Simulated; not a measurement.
**GeH3 (doublet): correlated methods under varied settings at a displaced geometry (v2)**

Aim: run GeH3 (doublet) at one geometry under a spread of methods and options, and see what each costs and gives.

Program: an electronic-structure code, Gaussian basis. Level of theory: the settings change from run to run. These are calculated values, not measurements.

26 further runs of the same task are left out: 1 for a mislabelled method, 2 for a known fault of the program, 6 that didn't finish, 17 set aside as unsound or not needed.

## (1) The geometry

The geometry is a PBE0/def2-TZVP stationary point (not a proven minimum) with its atoms shifted at random (size 0.100 Å). No spin-orbit coupling is included. The filled d shell of Ge may be among the frozen orbitals whatever the setting's name suggests; the logs give the count.

4 atoms, charge 0, spin multiplicity 2.

Atoms are counted from 1 here; the program's logs count them from 0.

Bond lengths: Ge1–H2 1.387 Å, Ge1–H3 1.566 Å, Ge1–H4 1.614 Å. Angles: H2–Ge1–H3 112.4°, H2–Ge1–H4 109.3°, H3–Ge1–H4 109.5°.

## (2) CISDT/STO-3G

Input file in.yaml:

```yaml
crystal:
  periodic: [false, false, false]
  atoms:
    - {symbol: Ge, position_ang: [0.003474, 0.001263, -0.019218]}
    - {symbol: H, position_ang: [1.303572, 0.026528, 0.463679]}
    - {symbol: H, position_ang: [-0.833098, 1.238309, 0.451329]}
    - {symbol: H, position_ang: [-0.720855, -1.355833, 0.469977]}
basis:
  gaussian: {orbitals: STO-3G}
magnetization: {spin_polarized: false, initial_magnetization: 1}
correlation: {active_space: {ras: {orbitals: [3, 1, 3], electrons: 7, max_holes: 3, max_particles: 3}, fixed_orbitals: true}}
```

Run with:

```sh
dft run in.yaml --threads 1 --pin off --events-out ev --progress --plain --max-ram 2393MiB
```

What it wrote:

```text
Functional definition: HF
  name "HF"
  cite "Fock, Z. Phys. 61, 126 (1930) doi:10.1007/BF01340294"
  parent pbe
  exchange = exact_x
  correlation = 0
217 factors; integrals over basis functions are off by at most 2.6e-5 eV
mean field evaluation 1: about -55876.4910 eV, gradient 5.7e0 eV
mean field evaluation 2: about -55876.4916 eV, gradient 5.7e0 eV
mean field evaluation 4: about -55876.7835 eV, gradient 2.1e-1 eV
mean field evaluation 8: about -55876.7836 eV, gradient 1.6e-6 eV
mean field -55876.78360845 eV, -2053.4339229661 hartree, gradient 2.2e-6 eV, S^2 0.750000; 0 other end points of the search recorded, 0 dependent functions left out
reference -55876.78360845 eV, -2053.4339229661 hartree; 18, 17 occupied and 3, 4 virtual orbitals, 217 factors
state -55877.71261804 eV, -2053.4680634389 hartree
Total energy: -55877.71261804 eV, -2053.4680634389 hartree
```

Run time: 0.24 s. Hardware: 1 thread of Intel Xeon Platinum 8488C, shared host.

From the report: 744 determinants.

## (3) CASSCF(3,2)/STO-3G

in.yaml: that of step 2 with these lines changed.

```diff
@@ -10,2 +10,2 @@
 magnetization: {spin_polarized: false, initial_magnetization: 1}
-correlation: {active_space: {ras: {orbitals: [3, 1, 3], electrons: 7, max_holes: 3, max_particles: 3}, fixed_orbitals: true}}
+correlation: {active_space: {window: {electrons: 3, orbitals: 2}}}
```

Launched as before.

What it wrote:

```text
Functional definition: HF
  name "HF"
  cite "Fock, Z. Phys. 61, 126 (1930) doi:10.1007/BF01340294"
  parent pbe
  exchange = exact_x
  correlation = 0
217 factors; integrals over basis functions are off by at most 2.6e-5 eV
mean field evaluation 1: about -55876.4910 eV, gradient 5.7e0 eV
mean field evaluation 2: about -55876.4916 eV, gradient 5.7e0 eV
mean field evaluation 4: about -55876.7835 eV, gradient 2.1e-1 eV
mean field evaluation 8: about -55876.7836 eV, gradient 1.6e-6 eV
mean field -55876.78360845 eV, -2053.4339229661 hartree, gradient 2.2e-6 eV, S^2 0.750000; 0 other end points of the search recorded, 0 dependent functions left out
reference -55876.78360845 eV, -2053.4339229661 hartree; 18, 17 occupied and 3, 4 virtual orbitals, 217 factors
state -55876.78360845 eV, -2053.4339229661 hartree
Total energy: -55876.78360845 eV, -2053.4339229661 hartree
```

Run time: 0.27 s. Hardware: 1 thread of Intel Xeon Platinum 8488C, shared host.

From the report: 2 determinants; active occupations 2.00, 1.00. With so small a space the active step adds no correlation: the energy is the mean field's.

## (4) CISD/cc-pVDZ

in.yaml: that of step 3 with these lines changed.

```diff
@@ -8,4 +8,4 @@
 basis:
-  gaussian: {orbitals: STO-3G}
+  gaussian: {orbitals: cc-pVDZ}
 magnetization: {spin_polarized: false, initial_magnetization: 1}
-correlation: {active_space: {window: {electrons: 3, orbitals: 2}}}
+correlation: {active_space: {ras: {orbitals: [3, 1, 24], electrons: 7, max_holes: 2, max_particles: 2}, fixed_orbitals: true}}
```

Same command.

What it wrote:

```text
Functional definition: HF
  name "HF"
  cite "Fock, Z. Phys. 61, 126 (1930) doi:10.1007/BF01340294"
  parent pbe
  exchange = exact_x
  correlation = 0
455 factors; integrals over basis functions are off by at most 1.1e-3 eV
mean field evaluation 1: about -56518.1292 eV, gradient 8.2e0 eV
mean field evaluation 2: about -56518.1308 eV, gradient 8.2e0 eV
mean field evaluation 4: about -56518.6345 eV, gradient 5.8e-1 eV
mean field evaluation 8: about -56518.6374 eV, gradient 4.9e-6 eV
mean field -56518.63735948 eV, -2077.0216132524 hartree, gradient 2.8e-6 eV, S^2 0.750000; 0 other end points of the search recorded, 0 dependent functions left out
reference -56518.63735948 eV, -2077.0216132524 hartree; 18, 17 occupied and 24, 25 virtual orbitals, 455 factors
state -56521.71978732 eV, -2077.1348903864 hartree
Total energy: -56521.71978732 eV, -2077.1348903864 hartree
```

It took 0.87 s on 1 thread of Intel Xeon Platinum 8488C, shared host.

From the report: 14,140 determinants.

## (5) CISDT/6-31G*

in.yaml: that of step 4 with these lines changed.

```diff
@@ -8,4 +8,4 @@
 basis:
-  gaussian: {orbitals: cc-pVDZ}
+  gaussian: {orbitals: "6-31G*"}
 magnetization: {spin_polarized: false, initial_magnetization: 1}
-correlation: {active_space: {ras: {orbitals: [3, 1, 24], electrons: 7, max_holes: 2, max_particles: 2}, fixed_orbitals: true}}
+correlation: {active_space: {ras: {orbitals: [3, 1, 23], electrons: 7, max_holes: 3, max_particles: 3}, fixed_orbitals: true}}
```

Same command.

What it wrote:

```text
Functional definition: HF
  name "HF"
  cite "Fock, Z. Phys. 61, 126 (1930) doi:10.1007/BF01340294"
  parent pbe
  exchange = exact_x
  correlation = 0
406 factors; integrals over basis functions are off by at most 3.7e-4 eV
mean field evaluation 1: about -56511.0466 eV, gradient 8.2e0 eV
mean field evaluation 2: about -56511.0468 eV, gradient 8.2e0 eV
mean field evaluation 4: about -56511.5180 eV, gradient 1.7e0 eV
mean field evaluation 8: about -56511.5240 eV, gradient 5.7e-4 eV
mean field -56511.52399005 eV, -2076.7602017475 hartree, gradient 1.7e-6 eV, S^2 0.750000; 0 other end points of the search recorded, 0 dependent functions left out
reference -56511.52399005 eV, -2076.7602017475 hartree; 18, 17 occupied and 23, 24 virtual orbitals, 406 factors
state -56514.04164877 eV, -2076.8527239990 hartree
Total energy: -56514.04164877 eV, -2076.8527239990 hartree
```

Run time: 2.5 s. Hardware: 1 thread of Intel Xeon Platinum 8488C, shared host.

From the report: 277,844 determinants.

## (6) HF/def2-SVP

in.yaml: that of step 5 with these lines changed.

```diff
@@ -8,4 +8,6 @@
 basis:
-  gaussian: {orbitals: "6-31G*"}
+  gaussian: {orbitals: def2-SVP}
 magnetization: {spin_polarized: false, initial_magnetization: 1}
-correlation: {active_space: {ras: {orbitals: [3, 1, 23], electrons: 7, max_holes: 3, max_particles: 3}, fixed_orbitals: true}}
+hamiltonian: {xc: hf}
+scf: {lower_state_search: off}
+output: {orbitals: {seedname: orbitals}}
```

Launched as before.

What it wrote:

```text
Functional definition: HF
  name "HF"
  cite "Fock, Z. Phys. 61, 126 (1930) doi:10.1007/BF01340294"
  parent pbe
  exchange = exact_x
  correlation = 0
these checks for a lower state are left out or cut short: stability, starts, cluster_reference, orbital_swaps, neighbouring_geometries, increment
471 factors; integrals over basis functions are off by at most 1.1e-3 eV
mean field evaluation 1: about -56511.8502 eV, gradient 8.8e0 eV
mean field evaluation 2: about -56511.8511 eV, gradient 8.8e0 eV
mean field evaluation 4: about -56512.3543 eV, gradient 1.6e0 eV
mean field evaluation 8: about -56512.3624 eV, gradient 5.5e-4 eV
mean field -56512.36239329 eV, -2076.7910124983 hartree, gradient 2.1e-6 eV, S^2 0.750000; 0 other end points of the search recorded, 0 dependent functions left out
reference -56512.36239329 eV, -2076.7910124983 hartree; 18, 17 occupied and 29, 30 virtual orbitals, 471 factors
Total energy: -56512.36239329 eV, -2076.7910124983 hartree
Checks for a lower state left out: stability, starts, cluster_reference, orbital_swaps, neighbouring_geometries, increment
```

Wall time 0.51 s (1 thread of Intel Xeon Platinum 8488C, shared host).

## (7) HF/6-31G

in.yaml: that of step 6 with these lines changed.

```diff
@@ -8,6 +8,5 @@
 basis:
-  gaussian: {orbitals: def2-SVP}
-magnetization: {spin_polarized: false, initial_magnetization: 1}
+  gaussian: {orbitals: 6-31G}
+magnetization: {spin_polarized: true, initial_magnetization: 1}
 hamiltonian: {xc: hf}
-scf: {lower_state_search: off}
 output: {orbitals: {seedname: orbitals}}
```

Launched as before.

What it wrote:

```text
Functional definition: HF
  name "HF"
  cite "Fock, Z. Phys. 61, 126 (1930) doi:10.1007/BF01340294"
  parent pbe
  exchange = exact_x
  correlation = 0
346 factors; integrals over basis functions are off by at most 6.4e-4 eV
mean field evaluation 1: about -56509.4554 eV, gradient 5.9e0 eV
mean field evaluation 2: about -56509.4918 eV, gradient 6.0e0 eV
mean field evaluation 4: about -56509.8765 eV, gradient 1.1e0 eV
mean field evaluation 8: about -56509.8890 eV, gradient 1.7e-3 eV
mean field -56509.88896521 eV, -2076.7001156928 hartree, gradient 2.5e-5 eV, S^2 0.753912; 0 other end points of the search recorded, 0 dependent functions left out
reference -56509.88896521 eV, -2076.7001156928 hartree; 18, 17 occupied and 17, 18 virtual orbitals, 346 factors
Total energy: -56509.88896521 eV, -2076.7001156928 hartree
```

It took 0.51 s on 1 thread of Intel Xeon Platinum 8488C, shared host.

From the report: ⟨S²⟩ of the determinant 0.754 (pure doublet: 0.75).

## (8) CCSD(T) on UHF/def2-mTZVP

in.yaml: that of step 7 with these lines changed.

```diff
@@ -8,5 +8,4 @@
 basis:
-  gaussian: {orbitals: 6-31G}
+  gaussian: {orbitals: def2-mTZVP}
 magnetization: {spin_polarized: true, initial_magnetization: 1}
-hamiltonian: {xc: hf}
-output: {orbitals: {seedname: orbitals}}
+correlation: {method: ccsd_t, electrons: outside_noble_gas}
```

Launched as before.

What it wrote, shortened:

```text
Functional definition: HF
  name "HF"
  cite "Fock, Z. Phys. 61, 126 (1930) doi:10.1007/BF01340294"
  parent pbe
[...]
449 factors; integrals over basis functions are off by at most 8.2e-4 eV
[...]
mean field -56519.35879957 eV, -2077.0481256870 hartree, gradient 1.6e-6 eV, S^2 0.753855; 0 other end points of the search recorded, 0 dependent functions left out
14 core orbitals not correlated: weight in the atoms' cores, before any rotation towards them, 0.999 or more for the frozen orbitals, at most 0.001 for the correlated occupied ones
reference -56519.35879957 eV, -2077.0481256870 hartree; 4, 3 occupied and 27, 28 virtual orbitals, 449 factors
second order -1.98633608 eV of doubles, -0.00000000 eV of singles
cycle   1  -2.39429791 eV  change   -4.1e-1 eV  update   5.5e-2
[...]
cycle   9  -2.59486550 eV  change    5.1e-6 eV  update   6.7e-6
perturbative correction -0.05523537 eV, -0.0020298625 hartree
Total energy: -56522.00890044 eV, -2077.1455150976 hartree
```

Run time: 0.66 s. Hardware: 1 thread of Intel Xeon Platinum 8488C, shared host.

From the report: ⟨S²⟩ of the determinant 0.754 (pure doublet: 0.75); correlation -2.6501 eV; T1 0.014; largest double amplitude 0.04.

## (9) MP2 on ROHF/STO-3G

in.yaml: that of step 8 with these lines changed.

```diff
@@ -8,4 +8,6 @@
 basis:
-  gaussian: {orbitals: def2-mTZVP}
-magnetization: {spin_polarized: true, initial_magnetization: 1}
-correlation: {method: ccsd_t, electrons: outside_noble_gas}
+  gaussian: {orbitals: STO-3G}
+magnetization: {spin_polarized: false, initial_magnetization: 1}
+hamiltonian: {pseudopotentials: {relativity: scalar}}
+correlation: {method: mp2, electrons: valence}
+output: {forces: true}
```

The command is unchanged.

What it wrote, shortened:

```text
Functional definition: HF
  name "HF"
  cite "Fock, Z. Phys. 61, 126 (1930) doi:10.1007/BF01340294"
  parent pbe
[...]
217 factors; integrals over basis functions are off by at most 2.6e-5 eV
[...]
mean field -56334.03699661 eV, -2070.2376750438 hartree, gradient 2.1e-6 eV, S^2 0.750000; 0 other end points of the search recorded, 0 dependent functions left out
[...]
9 core orbitals not correlated: weight in the atoms' cores, before any rotation towards them, 1.000 or more for the frozen orbitals, at most 0.000 for the correlated occupied ones
reference -56334.03699661 eV, -2070.2376750438 hartree; 9, 8 occupied and 3, 4 virtual orbitals, 217 factors
second order -0.92790642 eV of doubles, -0.00511359 eV of singles
[...]
Total energy: -56334.97001662 eV, -2070.2719628966 hartree
Relativity: scalar
Atom 0 at     0.003474     0.001263    -0.019218 Å, force    -3.048161    -0.708147     1.056001 eV/Å
Atom 1 at     1.303572     0.026528     0.463679 Å, force     0.619806     0.104221     0.313733 eV/Å
Atom 2 at    -0.833098     1.238309     0.451329 Å, force     1.225178    -1.785210    -0.573496 eV/Å
Atom 3 at    -0.720855    -1.355833     0.469977 Å, force     1.203176     2.389135    -0.796238 eV/Å
Dipole moment:     0.021061     0.015749    -0.084161 e Å
```

It took 0.33 s on 1 thread of Intel Xeon Platinum 8488C, shared host.

## (10) MRCISD+Q(7,4)/STO-3G

in.yaml: that of step 9 with these lines changed.

```diff
@@ -8,6 +8,5 @@
 basis:
-  gaussian: {orbitals: STO-3G}
+  gaussian: {orbitals: STO-3G, point_charges: [{charge: 0.50, position_ang: [4.215, -0.674, 0.328]}]}
 magnetization: {spin_polarized: false, initial_magnetization: 1}
-hamiltonian: {pseudopotentials: {relativity: scalar}}
-correlation: {method: mp2, electrons: valence}
-output: {forces: true}
+hamiltonian: {pseudopotentials: {relativity: none}}
+correlation: {method: fic_mrcisd_q, electrons: outside_noble_gas, active_space: {window: {electrons: 7, orbitals: 4}}}
```

The command is unchanged.

What it wrote, shortened:

```text
Functional definition: HF
  name "HF"
  cite "Fock, Z. Phys. 61, 126 (1930) doi:10.1007/BF01340294"
  parent pbe
[...]
217 factors; integrals over basis functions are off by at most 2.6e-5 eV
[...]
mean field -55876.81609772 eV, -2053.4351169250 hartree, gradient 2.1e-6 eV, S^2 0.750000; 0 other end points of the search recorded, 0 dependent functions left out
reference -55876.81609772 eV, -2053.4351169250 hartree; 18, 17 occupied and 3, 4 virtual orbitals, 217 factors
state -55876.81609772 eV, -2053.4351169250 hartree
contracted CI cycle   1: correlation 0.00000000 eV, 0.0000000000 hartree, residual 6.73e0 eV
contracted CI cycle   2: correlation -1.30544082 eV, -0.0479740654 hartree, residual 1.08e0 eV
contracted CI cycle   3: correlation -1.33427750 eV, -0.0490337938 hartree, residual 1.77e-1 eV
contracted CI cycle   4: correlation -1.33521183 eV, -0.0490681296 hartree, residual 4.05e-2 eV
contracted CI cycle   5: correlation -1.33525716 eV, -0.0490697954 hartree, residual 7.86e-3 eV
contracted CI cycle   6: correlation -1.33525888 eV, -0.0490698586 hartree, residual 1.64e-3 eV
contracted CI cycle   7: correlation -1.33525895 eV, -0.0490698615 hartree, residual 2.82e-4 eV
state -55876.81609772 eV, -2053.4351169250 hartree; corrected -55878.20704153 eV, -2053.4862331672 hartree
Total energy: -55878.20704153 eV, -2053.4862331672 hartree
```

Wall time 0.27 s (1 thread of Intel Xeon Platinum 8488C, shared host).

From the report: 4 determinants; active occupations 2.00, 2.00, 2.00, 1.00.

## (11) All runs side by side

| level | correlated | functions | energy (eV) | time |
| --- | --- | --- | --- | --- |
| CISDT/STO-3G | outside noble gas | 21 | -55877.7126 | 0.24 s |
| CASSCF(3,2)/STO-3G |  | 21 | -55876.7836 | 0.27 s |
| CISD/cc-pVDZ | outside noble gas | 42 | -56521.7198 | 0.87 s |
| CISDT/6-31G* | outside noble gas | 41 | -56514.0416 | 2.5 s |
| HF/def2-SVP |  | 47 | -56512.3624 | 0.51 s |
| HF/6-31G |  | 35 | -56509.8890 | 0.51 s |
| CCSD(T) on UHF/def2-mTZVP | outside noble gas | 45 | -56522.0089 | 0.66 s |
| MP2 on ROHF/STO-3G (relativity set) | valence | 21 | -56334.9700 | 0.33 s |
| MRCISD+Q(7,4)/STO-3G (beside a point charge) | outside noble gas | 21 | -55878.2070 | 0.27 s |

## (12) Summary of results

| quantity | value |
| --- | --- |
| runs | 9 |
| quickest | CISDT/STO-3G, 0.24 s |
| slowest | CISDT/6-31G*, 2.5 s |

Total energies in different bases, with other cores or another treatment of relativity can't be set against each other. CISDT/6-31G* took 10 times as long as CISDT/STO-3G; the jobs differ in more than the method.
